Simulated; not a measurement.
# Ge3Te2S: a trial structure relaxed, part 2 of 3

Aim: relax a trial structure of Ge3Te2S and see where it ends.

DFT PBE, scalar-relativistic, plane waves, PAW.

**4. Full relaxation**

The end of the coarse run is made exact in the group found at a tolerance of 0.06 Å and reduced to its primitive cell.

The input, input.yaml:

```yaml
crystal:
  lattice:
    - [6.830829994, 0.0, 0.0]
    - [-3.415414997, 5.9156723037, 0.0]
    - [0.0, 0.0, 4.2405215902]
  atoms:
    - { symbol: Ge, position: [0.5, 0.0, 0.5] }
    - { symbol: Ge, position: [0.5, 0.5, 0.5] }
    - { symbol: Ge, position: [0.0, 0.5, 0.5] }
    - { symbol: Te, position: [0.3333333333, 0.6666666667, 0.0] }
    - { symbol: Te, position: [0.6666666667, 0.3333333333, 0.0] }
    - { symbol: S, position: [0.0, 0.0, 0.0] }
basis:
  ecutwfc: 420
kpoints:
  mp_grid: { grid: [6, 6, 10] }
hamiltonian:
  xc: pbe
scf:
  occupations: { method: gaussian, width: 0.1 }
output:
  forces: true
  stress: true
  eigenvalues: true
relax:
  adjacent_minimum: "off"
  f_tol: 0.01
  max_steps: 80
  cell: { stress_tol: 0.05 }
```

The run is started by

```
$ dft run input.yaml --threads 1 --pin off --max-ram 2560MiB --backend cpu --events-out ev --progress --plain --runs-dir out
```

What it wrote:

```text
Warning: RAYON_NUM_THREADS=1 ignored (pool sized by the plan → 1); use --threads N
Engine: dft, x86_64-unknown-linux-gnu
Pseudopotentials: kind: paw
Pseudopotential: Ge, paw, valence charge 14, recommended cutoff 420 eV (normal), Ge.paw
Pseudopotential: Te, paw, valence charge 16, recommended cutoff 420 eV (normal), Te.paw
Pseudopotential: S, paw, valence charge 6, recommended cutoff 420 eV (normal), S.paw
Functional definition: PBE
  parameter kappa = 0.804
  parameter beta = 0.06672455060314922
  exchange = pbe_x(kappa = kappa, mu = beta*pi^2/3)
  correlation = pbe_c(beta = beta)
Crystal: 6 atoms, lattice volume = 171.355 Å³
Basis set: ecut = 420 eV, 3339 PW (Γ), exchange–correlation on 96×96×60 points (8 copies of the dense FFT grid, shifted against one another)
Bands: 48, of which v1, the nominal top of the filled ones, is band 40 counted from 1 (39 counted from 0)
Symmetry: 24 space group operations
Space group: P6/mmm (ITA 191), of the structure as read, at distance tolerance 5.6e-5 Å
k-points: 42 of 360
Non-local potential: Ge, projectors of the file, l = 0: 2, l = 1: 2, l = 2: 3, l = 3: 1
Non-local potential: Te, projectors of the file, l = 0: 2, l = 1: 2, l = 2: 2, l = 3: 2
Non-local potential: S, projectors of the file, l = 0: 2, l = 1: 2, l = 2: 2
PAW form: soft (Blöchl's): semilocal exchange-correlation on the pseudo side does not see the compensation charge
PAW one-centre angular grid: Ge, 590 points (default); XC on 64 Gauss nodes
PAW one-centre angular grid: Te, 590 points (default); XC on 64 Gauss nodes
PAW one-centre angular grid: S, 110 points (default); XC on 64 Gauss nodes
Initial density: superposition of atomic densities (neutral atoms: chi_scale 0, normalization atom), corrected by the library's trained network
Initial wavefunctions: pseudopotential atomic-orbital guess
Functional: x = pbe(κ = 0.804, μ = 0.2195149727645171), c = pbe(β = 0.06672455060314922)
SCF iter   1: F=—  HF=-27743.199086 eV  |F-HF|=—  |Δ(HF+E_count)|=         —  Δρ=4.21e-3  dr2=2.58e-2  ethr=1.77e-3  ⟨swp⟩=7.6  Hψ=7948  notcnv=0
preconditioner: auto → LDOS  [metal: Δε(μ)=0.029 eV  Ē_g=7.449 eV  σ=0.100 eV  W_gap=0.16  n_scr=44 (ndim 8)  ℏωp=15.5 eV  f_vac=0.018  D(μ)=3.23/eV (n_scr^D=26)  β→1.0]
SCF iter   2: F=—  HF=-27743.194918 eV  |F-HF|=—  |Δ(HF+E_count)|=   4.17e-3  Δρ=2.88e-3  dr2=1.12e-2  ethr=3.23e-5  ⟨swp⟩=2.0  Hψ=2984  notcnv=0
SCF iter   3: F=—  HF=-27743.192539 eV  |F-HF|=—  |Δ(HF+E_count)|=   2.38e-3  Δρ=2.33e-4  dr2=1.40e-4  ethr=1.41e-5  ⟨swp⟩=2.0  Hψ=2472  notcnv=0
SCF iter   4: F=—  HF=-27743.192594 eV  |F-HF|=—  |Δ(HF+E_count)|=   5.51e-5  Δρ=7.99e-5  dr2=1.12e-5  ethr=1.76e-7  ⟨swp⟩=2.0  Hψ=3200  notcnv=0
SCF iter   5: F=—  HF=-27743.192627 eV  |F-HF|=—  |Δ(HF+E_count)|=   3.32e-5  Δρ=3.56e-5  dr2=3.20e-6  ethr=1.40e-8  ⟨swp⟩=2.0  Hψ=3192  notcnv=0
SCF iter   6: F=-27743.192627 eV  HF=-27743.192627 eV  |F-HF|=2.45e-8  |Δ(HF+E_count)|=   6.19e-7  Δρ=6.73e-6  dr2=9.21e-8  ethr=1.25e-10  ⟨swp⟩=8.4  Hψ=10364  notcnv=0
SCF 1 converged in 6 iterations: F = -27743.192627 eV  dr2 = 9.21e-8
relax step   1: F+E_penalty+E_count = -27743.19262677 eV  Δ(F+E_penalty+E_count) = +0.000e0 eV  max|allowed force component| = 5.204e-18 eV/Å  Δτ_max = 0.0000 Å  P = -0.245 GPa  Ω = 171.355 Å³  (6 SCF iters, dr2 threshold 1.00e-7 eV, accepted)
Crystal: 6 atoms, lattice volume = 170.220 Å³
Basis set: ecut = 420 eV, 3291 PW (Γ), exchange–correlation on 96×96×60 points (8 copies of the dense FFT grid, shifted against one another)
Initial density: handed on by an earlier stage of this run
Initial wavefunctions: those handed on with the density
iter 1 solved again at ethr=6.08e-7 eV; its pass at ethr=3.10e-3 eV (dr2=4.86e-4 eV) is discarded
SCF iter   1: F=—  HF=-27743.195340 eV  |F-HF|=—  |Δ(HF+E_count)|=         —  Δρ=3.37e-4  dr2=4.00e-4  ethr=6.08e-7  ⟨swp⟩=3.0  Hψ=9375  notcnv=0
preconditioner: auto → LDOS  [metal: Δε(μ)=0.011 eV  Ē_g=7.471 eV  σ=0.100 eV  W_gap=0.06  n_scr=44 (ndim 8)  ℏωp=15.6 eV  f_vac=0.020  D(μ)=2.89/eV (n_scr^D=8)  β→1.0]
SCF iter   2: F=—  HF=-27743.195273 eV  |F-HF|=—  |Δ(HF+E_count)|=   6.68e-5  Δρ=1.81e-4  dr2=1.17e-4  ethr=5.00e-7  ⟨swp⟩=2.0  Hψ=2621  notcnv=0
SCF iter   3: F=—  HF=-27743.195282 eV  |F-HF|=—  |Δ(HF+E_count)|=   9.05e-6  Δρ=2.47e-5  dr2=1.78e-6  ethr=1.47e-7  ⟨swp⟩=2.0  Hψ=2575  notcnv=0
SCF iter   4: F=-27743.195282 eV  HF=-27743.195282 eV  |F-HF|=1.17e-7  |Δ(HF+E_count)|=   3.04e-7  Δρ=7.20e-6  dr2=1.01e-7  ethr=3.71e-10  ⟨swp⟩=7.2  Hψ=9358  notcnv=0
SCF 2 converged in 4 iterations: F = -27743.195282 eV  dr2 = 1.01e-7
relax step   2: F+E_penalty+E_count = -27743.19528160 eV  Δ(F+E_penalty+E_count) = -2.655e-3 eV  max|allowed force component| = 9.252e-18 eV/Å  Δτ_max = 0.0000 Å  P = -0.106 GPa  Ω = 170.220 Å³  energy of the carried Pulay correction = +1.394e-4 eV  (4 SCF iters, dr2 threshold 2.97e-7 eV, accepted)
Crystal: 6 atoms, lattice volume = 167.174 Å³
iter 1 solved again at ethr=7.44e-6 eV; its pass at ethr=3.10e-3 eV (dr2=5.95e-3 eV) is discarded
SCF iter   1: F=—  HF=-27743.203554 eV  |F-HF|=—  |Δ(HF+E_count)|=         —  Δρ=1.25e-3  dr2=5.94e-3  ethr=7.44e-6  ⟨swp⟩=1.4  Hψ=10576  notcnv=0
preconditioner: auto → LDOS  [metal: Δε(μ)=0.035 eV  Ē_g=7.508 eV  σ=0.100 eV  W_gap=0.19  n_scr=44 (ndim 8)  ℏωp=15.7 eV  f_vac=0.019  D(μ)=3.03/eV (n_scr^D=8)  β→1.0]
SCF iter   2: F=—  HF=-27743.202493 eV  |F-HF|=—  |Δ(HF+E_count)|=   1.06e-3  Δρ=4.51e-4  dr2=8.19e-4  ethr=7.42e-6  ⟨swp⟩=2.0  Hψ=2582  notcnv=0
SCF iter   3: F=—  HF=-27743.202405 eV  |F-HF|=—  |Δ(HF+E_count)|=   8.84e-5  Δρ=7.06e-5  dr2=1.28e-5  ethr=1.02e-6  ⟨swp⟩=2.0  Hψ=2563  notcnv=0
SCF iter   4: F=—  HF=-27743.202459 eV  |F-HF|=—  |Δ(HF+E_count)|=   5.42e-5  Δρ=1.53e-5  dr2=6.26e-7  ethr=1.59e-8  ⟨swp⟩=2.0  Hψ=2705  notcnv=0
SCF iter   5: F=-27743.202459 eV  HF=-27743.202459 eV  |F-HF|=3.80e-8  |Δ(HF+E_count)|=   5.89e-8  Δρ=4.31e-6  dr2=4.43e-8  ethr=1.46e-10  ⟨swp⟩=7.0  Hψ=8698  notcnv=0
SCF 3 converged in 5 iterations: F = -27743.202459 eV  dr2 = 4.43e-8
relax step   3: F+E_penalty+E_count = -27743.20245901 eV  Δ(F+E_penalty+E_count) = -7.177e-3 eV  max|allowed force component| = 1.735e-18 eV/Å  Δτ_max = 0.0000 Å  P = +0.128 GPa  Ω = 167.174 Å³  energy of the carried Pulay correction = +5.134e-4 eV  (5 SCF iters, dr2 threshold 1.17e-7 eV, accepted)
[... from here on, the SCF cycles and remarks between the steps are left out ...]
relax step   4: F+E_penalty+E_count = -27743.22452740 eV  Δ(F+E_penalty+E_count) = -2.207e-2 eV  max|allowed force component| = 4.626e-18 eV/Å  Δτ_max = 0.0000 Å  P = +0.668 GPa  Ω = 157.857 Å³  energy of the carried Pulay correction = +1.692e-3 eV  (6 SCF iters, dr2 threshold 5.63e-7 eV, accepted)
relax step   5: F+E_penalty+E_count = -27743.33571642 eV  Δ(F+E_penalty+E_count) = -1.112e-1 eV  max|allowed force component| = 1.156e-18 eV/Å  Δτ_max = 0.0000 Å  P = +0.845 GPa  Ω = 150.845 Å³  energy of the carried Pulay correction = +2.618e-3 eV  (6 SCF iters, dr2 threshold 6.00e-7 eV, accepted)
relax step   6: F+E_penalty+E_count = -27743.53376985 eV  Δ(F+E_penalty+E_count) = -1.981e-1 eV  max|allowed force component| = 1.735e-18 eV/Å  Δτ_max = 0.0000 Å  P = +0.871 GPa  Ω = 145.850 Å³  energy of the carried Pulay correction = +3.293e-3 eV  (6 SCF iters, dr2 threshold 6.00e-7 eV, accepted)
relax step   7: F+E_penalty+E_count = -27743.72415704 eV  Δ(F+E_penalty+E_count) = -1.904e-1 eV  max|allowed force component| = 4.481e-18 eV/Å  Δτ_max = 0.0000 Å  P = +1.440 GPa  Ω = 140.888 Å³  energy of the carried Pulay correction = +3.987e-3 eV  (6 SCF iters, dr2 threshold 6.00e-7 eV, accepted)
relax step   8: F+E_penalty+E_count = -27743.74852154 eV  Δ(F+E_penalty+E_count) = -2.436e-2 eV  max|allowed force component| = 3.114e-18 eV/Å  Δτ_max = 0.0000 Å  P = -0.812 GPa  Ω = 144.109 Å³  energy of the carried Pulay correction = +3.475e-3 eV  (5 SCF iters, dr2 threshold 6.00e-7 eV, accepted)
relax step   9: F+E_penalty+E_count = -27743.74803170 eV  Δ(F+E_penalty+E_count) = +4.898e-4 eV  max|allowed force component| = 3.367e-18 eV/Å  Δτ_max = 0.0000 Å  P = +0.810 GPa  Ω = 140.424 Å³  energy of the carried Pulay correction = +4.027e-3 eV  (5 SCF iters, dr2 threshold 6.00e-7 eV, rejected (line search))
relax step  10: F+E_penalty+E_count = -27743.75284152 eV  Δ(F+E_penalty+E_count) = -4.320e-3 eV  max|allowed force component| = 6.168e-18 eV/Å  Δτ_max = 0.0000 Å  P = -0.418 GPa  Ω = 143.288 Å³  energy of the carried Pulay correction = +3.598e-3 eV  (8 SCF iters, accepted)
relax step  11: F+E_penalty+E_count = -27743.75602106 eV  Δ(F+E_penalty+E_count) = -3.180e-3 eV  max|allowed force component| = 6.168e-18 eV/Å  Δτ_max = 0.0000 Å  P = +0.003 GPa  Ω = 142.655 Å³  energy of the carried Pulay correction = +3.698e-3 eV  (4 SCF iters, dr2 threshold 6.00e-7 eV, accepted)
relax step  12: F+E_penalty+E_count = -27743.75645519 eV  Δ(F+E_penalty+E_count) = -4.341e-4 eV  max|allowed force component| = 4.481e-18 eV/Å  Δτ_max = 0.0000 Å  P = +0.006 GPa  Ω = 142.841 Å³  energy of the carried Pulay correction = +3.673e-3 eV  (5 SCF iters, dr2 threshold 5.90e-8 eV, accepted)
relax step  13: F+E_penalty+E_count = -27743.84172520 eV  Δ(F+E_penalty+E_count) = -8.527e-2 eV  max|allowed force component| = 4.578e-18 eV/Å  Δτ_max = 0.0000 Å  P = +0.911 GPa  Ω = 142.841 Å³  stress off target by 2.54e0 GPa  SCF on the basis re-selected at this cell (its energy is not comparable with the rows above)  (8 SCF iters)
relax step  14: F+E_penalty+E_count = -27743.89945264 eV  Δ(F+E_penalty+E_count) = -5.773e-2 eV  max|allowed force component| = 6.746e-18 eV/Å  Δτ_max = 0.0000 Å  P = +1.023 GPa  Ω = 142.288 Å³  energy of the carried Pulay correction = +1.244e-4 eV  (6 SCF iters, dr2 threshold 6.00e-7 eV, accepted)
relax step  15: F+E_penalty+E_count = -27743.91479652 eV  Δ(F+E_penalty+E_count) = -1.534e-2 eV  max|allowed force component| = 1.002e-17 eV/Å  Δτ_max = 0.0000 Å  P = +0.311 GPa  Ω = 144.391 Å³  energy of the carried Pulay correction = -2.100e-4 eV  (5 SCF iters, dr2 threshold 6.00e-7 eV, accepted)
relax step  16: F+E_penalty+E_count = -27743.94349047 eV  Δ(F+E_penalty+E_count) = -2.869e-2 eV  max|allowed force component| = 9.252e-18 eV/Å  Δτ_max = 0.0000 Å  P = +0.095 GPa  Ω = 145.983 Å³  energy of the carried Pulay correction = -4.439e-4 eV  (6 SCF iters, dr2 threshold 6.00e-7 eV, accepted)
relax step  17: F+E_penalty+E_count = -27743.95540371 eV  Δ(F+E_penalty+E_count) = -1.191e-2 eV  max|allowed force component| = 2.776e-17 eV/Å  Δτ_max = 0.0000 Å  P = +0.374 GPa  Ω = 146.655 Å³  energy of the carried Pulay correction = -5.206e-4 eV  (6 SCF iters, dr2 threshold 6.00e-7 eV, accepted)
relax step  18: F+E_penalty+E_count = -27743.95928161 eV  Δ(F+E_penalty+E_count) = -3.878e-3 eV  max|allowed force component| = 1.735e-18 eV/Å  Δτ_max = 0.0000 Å  P = -0.017 GPa  Ω = 147.218 Å³  energy of the carried Pulay correction = -6.209e-4 eV  (5 SCF iters, dr2 threshold 6.00e-7 eV, accepted)
relax step  19: F+E_penalty+E_count = -27743.95941603 eV  Δ(F+E_penalty+E_count) = -1.344e-4 eV  max|allowed force component| = 3.238e-17 eV/Å  Δτ_max = 0.0000 Å  P = +0.002 GPa  Ω = 147.245 Å³  energy of the carried Pulay correction = -6.236e-4 eV  (5 SCF iters, dr2 threshold 1.55e-8 eV, accepted)
relax step  20: F+E_penalty+E_count = -27743.96584075 eV  Δ(F+E_penalty+E_count) = -6.425e-3 eV  max|allowed force component| = 4.163e-17 eV/Å  Δτ_max = 0.0000 Å  P = +0.098 GPa  Ω = 147.245 Å³  stress off target by 2.76e-1 GPa  SCF on the basis re-selected at this cell (its energy is not comparable with the rows above)  (8 SCF iters)
relax step  21: F+E_penalty+E_count = -27743.96648701 eV  Δ(F+E_penalty+E_count) = -6.463e-4 eV  max|allowed force component| = 9.252e-18 eV/Å  Δτ_max = 0.0000 Å  P = +0.013 GPa  Ω = 147.689 Å³  energy of the carried Pulay correction = -7.158e-5 eV  (4 SCF iters, dr2 threshold 1.91e-7 eV, accepted)
iter 1 solved again at ethr=2.33e-7 eV; its pass at ethr=3.10e-3 eV (dr2=1.87e-4 eV) is discarded
SCF iter   1: F=—  HF=-27743.966239 eV  |F-HF|=—  |Δ(HF+E_count)|=         —  Δρ=1.26e-4  dr2=5.49e-7  ethr=2.33e-7  ⟨swp⟩=3.1  Hψ=13387  notcnv=0
preconditioner: auto → LDOS  [metal: Δε(μ)=0.017 eV  Ē_g=7.814 eV  σ=0.100 eV  W_gap=0.10  n_scr=28 (ndim 8)  ℏωp=16.7 eV  f_vac=0.021  D(μ)=3.90/eV (n_scr^D=22)  β→1.0]
SCF iter   2: F=—  HF=-27743.966556 eV  |F-HF|=—  |Δ(HF+E_count)|=   3.18e-4  Δρ=3.94e-6  dr2=2.71e-8  ethr=6.86e-10  ⟨swp⟩=2.0  Hψ=3294  notcnv=0
SCF iter   3: F=—  HF=-27743.966556 eV  |F-HF|=—  |Δ(HF+E_count)|=   6.03e-9  Δρ=2.73e-6  dr2=1.12e-8  ethr=3.38e-11  ⟨swp⟩=2.0  Hψ=3287  notcnv=0
SCF iter   4: F=—  HF=-27743.966556 eV  |F-HF|=—  |Δ(HF+E_count)|=   6.15e-9  Δρ=9.65e-7  dr2=1.74e-9  ethr=1.41e-11  ⟨swp⟩=2.0  Hψ=3214  notcnv=0
SCF iter   5: F=—  HF=-27743.966556 eV  |F-HF|=—  |Δ(HF+E_count)|=  8.88e-10  Δρ=2.81e-7  dr2=1.27e-10  ethr=2.18e-12  ⟨swp⟩=2.1  Hψ=3191  notcnv=0
SCF iter   6: F=-27743.966556 eV  HF=-27743.966556 eV  |F-HF|=7.28e-12  |Δ(HF+E_count)|=  8.73e-11  Δρ=4.63e-8  dr2=5.52e-12  ethr=1.00e-12  ⟨swp⟩=5.6  Hψ=7636  notcnv=0
SCF 22 converged in 6 iterations: F = -27743.966556 eV  dr2 = 5.52e-12
relax step  22: F+E_penalty+E_count = -27743.96655648 eV  Δ(F+E_penalty+E_count) = -6.947e-5 eV  max|allowed force component| = 9.252e-18 eV/Å  Δτ_max = 0.0000 Å  P = +0.012 GPa  Ω = 147.689 Å³  stress off target by 3.67e-2 GPa  SCF on the basis re-selected at this cell (its energy is not comparable with the rows above)  (6 SCF iters)
basis re-selected at this cell: Δ(F+E_penalty+E_count) = -6.947e-5 eV, ΔP = -0.001 GPa vs the last step (what re-selecting the basis moved, of the pressure what is left beyond the Pulay correction that the steps carried, after the strain that the cell walked since its last selection, with what the two solves' SCF thresholds leave and, on support functions, any second-order correction that the steps lacked; it is no measure of the basis error at this ecutwfc). This SCF's stress stands 3.67e-2 GPa from its target on what of the cell is left free (relax.cell.stress_tol is 5.00e-2 GPa) and its largest allowed force component is 9.25e-18 eV/Å (relax.f_tol is 1.00e-2 eV/Å): within both
SCF converged after 6 iterations
Free energy (F): -27743.966556 eV
Harris-Foulkes:  -27743.966556 eV  (|F-HF|=7.28e-12)
Internal energy: -27743.947030 eV  (E = F + TS)
E sigma→0 (E₀):  -27743.956793 eV
Entropy (-TS):   -0.019526 eV (-3.254 meV/atom)
Fermi energy:    8.961947 eV
--- Per-component energies (eV) ---
  E_band       = -945.950225
  E_kinetic    = 793.445315
  E_local      = -10004.090546  (includes V_loc(G=0)·N_el)
  E_nonlocal   = 652.939553
  E_hartree    = 4889.525569
  E_xc         = -569.706771
  E_vxc        = -485.445911  (∫ρ·V_xc dr)
  E_paw        = -15972.524939  (= ΣΔE_a)
  E_vpaw       = -1681.850489  (= ΣTr[D̂ρ^β])
  E_aug_tail   = 0.000579  (compensation charges beyond the density's cutoff)
  E_ewald      = -7533.535790
  E_smearing   = -0.019526  (= −TS)
  E_closure    = -0.000000  (closes the sum)
  Σ components = -27743.966556   (vs F -27743.966556, Δ=0.00e0)
--- Forces (eV/Å), atoms counted from 1 ---
  atom   1  Ge     0.00000000    -0.00000000     0.00000000
  atom   2  Ge     0.00000000    -0.00000000     0.00000000
  atom   3  Ge     0.00000000    -0.00000000     0.00000000
  atom   4  Te     0.00000000     0.00000000     0.00000000
  atom   5  Te     0.00000000    -0.00000000     0.00000000
  atom   6  S      0.00000000    -0.00000000     0.00000000
  max |Σ_I F_I| component: 3.47e-18 eV/Å
--- Stress (GPa, compression-positive) ---
       -0.000802       0.000000       0.000000
        0.000000      -0.000802       0.000000
        0.000000       0.000000       0.036741
  P = ⅓ Tr σ = 0.0117 GPa (0.117 kbar)
--- Band table (eV; the first three rows and the last of 42) ---
  k-point 0: bands = ["-28.7836", "-28.7836", "-28.7529", "-28.7529", "-28.6807", "-28.6807", "-28.6646", "-28.6646", "-28.6569", "-28.6221", "-15.9817", "-15.9234", "-15.9234", "-15.9134", "-15.8698", "-15.8698", "-15.8527", "-15.8164", "-15.8018", "-15.8018", "-15.8015", "-15.8015", "-15.7087", "-15.7087", "-15.6381", "-5.0552", "-2.0729", "-1.1212", "-0.8480", "2.8317", "2.8317", "3.1137", "4.4503", "4.9527", "4.9527", "5.4359", "5.4359", "7.4991", "7.4991", "7.5451", "8.1355", "9.9896", "9.9896", "11.9478", "12.2921", "12.2921", "13.1187", "14.0878"]
  k-point 1: bands = ["-28.7836", "-28.7836", "-28.7529", "-28.7529", "-28.6807", "-28.6807", "-28.6646", "-28.6646", "-28.6569", "-28.6221", "-15.9817", "-15.9234", "-15.9234", "-15.9134", "-15.8698", "-15.8698", "-15.8527", "-15.8164", "-15.8018", "-15.8018", "-15.8015", "-15.8015", "-15.7087", "-15.7087", "-15.6381", "-5.0381", "-2.0939", "-1.1908", "-0.8376", "2.8636", "2.8636", "3.3039", "4.3402", "4.9706", "4.9706", "5.3342", "5.3342", "7.4519", "7.4519", "7.7316", "8.1130", "10.1544", "10.1544", "11.4979", "12.2721", "12.2721", "13.2047", "14.2472"]
  k-point 2: bands = ["-28.7836", "-28.7836", "-28.7529", "-28.7529", "-28.6807", "-28.6807", "-28.6646", "-28.6646", "-28.6569", "-28.6221", "-15.9817", "-15.9234", "-15.9234", "-15.9134", "-15.8698", "-15.8698", "-15.8526", "-15.8164", "-15.8018", "-15.8018", "-15.8015", "-15.8015", "-15.7087", "-15.7087", "-15.6381", "-4.9911", "-2.1616", "-1.3431", "-0.8100", "2.9560", "2.9560", "3.8241", "4.0891", "5.0197", "5.0197", "5.0757", "5.0757", "7.3284", "7.3284", "8.0520", "8.2009", "10.4936", "10.5941", "10.5941", "12.2317", "12.2317", "13.4420", "14.6888"]
  k-point 41: bands = ["-28.8010", "-28.7710", "-28.7710", "-28.7352", "-28.6822", "-28.6727", "-28.6727", "-28.6631", "-28.6366", "-28.6366", "-15.9073", "-15.9073", "-15.8698", "-15.8698", "-15.8624", "-15.8570", "-15.8475", "-15.8312", "-15.8312", "-15.8147", "-15.8042", "-15.8042", "-15.7427", "-15.7427", "-15.7227", "-2.9735", "-2.9373", "-2.9373", "-0.8532", "-0.8532", "2.2149", "4.5704", "5.6826", "5.6826", "7.3059", "7.3059", "7.3102", "8.3389", "8.3389", "8.6826", "8.6826", "9.7932", "10.0568", "10.0568", "11.0809", "11.3832", "13.5464", "13.5464"]
--- Relaxed structure (19 steps of the walk, 18 accepted, 3 SCFs on fresh bases) ---
  F+E_penalty+E_count = -27743.96655648 eV   max|allowed force component| = 9.252e-18 eV/Å   (the final SCF, on the basis selected at the relaxed cell)
  cell:  # Å, volume = 147.6889 Å³
    - [5.364479327224737, 1.3816513584829753e-33, 0.0]
    - [-2.6822396636123687, 4.645775375453078, 0.0]
    - [0.0, 0.0, 5.926005883178397]
  atoms:
    - { symbol: Ge, position: [0.5, 2.6334792918733673e-34, 0.5] }
    - { symbol: Ge, position: [0.5, 0.5, 0.5] }
    - { symbol: Ge, position: [0.0, 0.5, 0.5] }
    - { symbol: Te, position: [0.33333333333333337, 0.6666666666666669, 0.0] }
    - { symbol: Te, position: [0.6666666666666669, 0.3333333333333334, 0.0] }
    - { symbol: S, position: [7.177372549317812e-35, 4.50759185548963e-36, 0.0] }
```

Run time: 8.8 min. Hardware: 1 thread of Intel Xeon at 2.70GHz, shared host; peak memory 0.62 GiB.

The steps of the relaxation:

| step | energy from step 1 (eV/cell) | largest force component (eV/Å) | pressure (GPa) | volume (Å³) |
| --- | --- | --- | --- | --- |
| 1 | 0.0000 | 0.0000 | -0.24 | 171.36 |
| 2 | -0.0027 | 0.0000 | -0.11 | 170.22 |
| 3 | -0.0098 | 0.0000 | 0.13 | 167.17 |
| 4 | -0.0319 | 0.0000 | 0.67 | 157.86 |
| 5 | -0.1431 | 0.0000 | 0.84 | 150.84 |
| 6 | -0.3411 | 0.0000 | 0.87 | 145.85 |
| 7 | -0.5315 | 0.0000 | 1.44 | 140.89 |
| 8 | -0.5559 | 0.0000 | -0.81 | 144.11 |
| 9 | -0.5554 | 0.0000 | 0.81 | 140.42 |
| 10 | -0.5602 | 0.0000 | -0.42 | 143.29 |
| 11 | -0.5634 | 0.0000 | 0.00 | 142.65 |
| 12 | -0.5638 | 0.0000 | 0.01 | 142.84 |
| 13 | -0.6491 | 0.0000 | 0.91 | 142.84 |
| 14 | -0.7068 | 0.0000 | 1.02 | 142.29 |
| 15 | -0.7222 | 0.0000 | 0.31 | 144.39 |
| 16 | -0.7509 | 0.0000 | 0.09 | 145.98 |
| 17 | -0.7628 | 0.0000 | 0.37 | 146.65 |
| 18 | -0.7667 | 0.0000 | -0.02 | 147.22 |
| 19 | -0.7668 | 0.0000 | 0.00 | 147.24 |
| 20 | -0.7732 | 0.0000 | 0.10 | 147.24 |
| 21 | -0.7739 | 0.0000 | 0.01 | 147.69 |
| 22 | -0.7739 | 0.0000 | 0.01 | 147.69 |

Step 1 is the start. Steps 13, 20, 22 each repeat the geometry before them on a plane-wave basis chosen anew, so the energy can jump there without any move. Step 9 was tried and not accepted.

|  | before | after | change |
| --- | --- | --- | --- |
| a (Å) | 6.831 | 5.364 | -21.5 % |
| b (Å) | 6.831 | 5.364 | -21.5 % |
| c (Å) | 4.241 | 5.926 | +39.7 % |
| volume (Å³/atom) | 28.56 | 24.61 | -13.8 % |
| shortest distance (Å) | 2.895 | 2.682 | -7.4 % |
| space group (0.01 Å) | P6/mmm | P6/mmm | same |

The run keeps the 24 symmetry operations of the start, so it could not have lowered the symmetry.

(Part 2 of 3 ends here.)
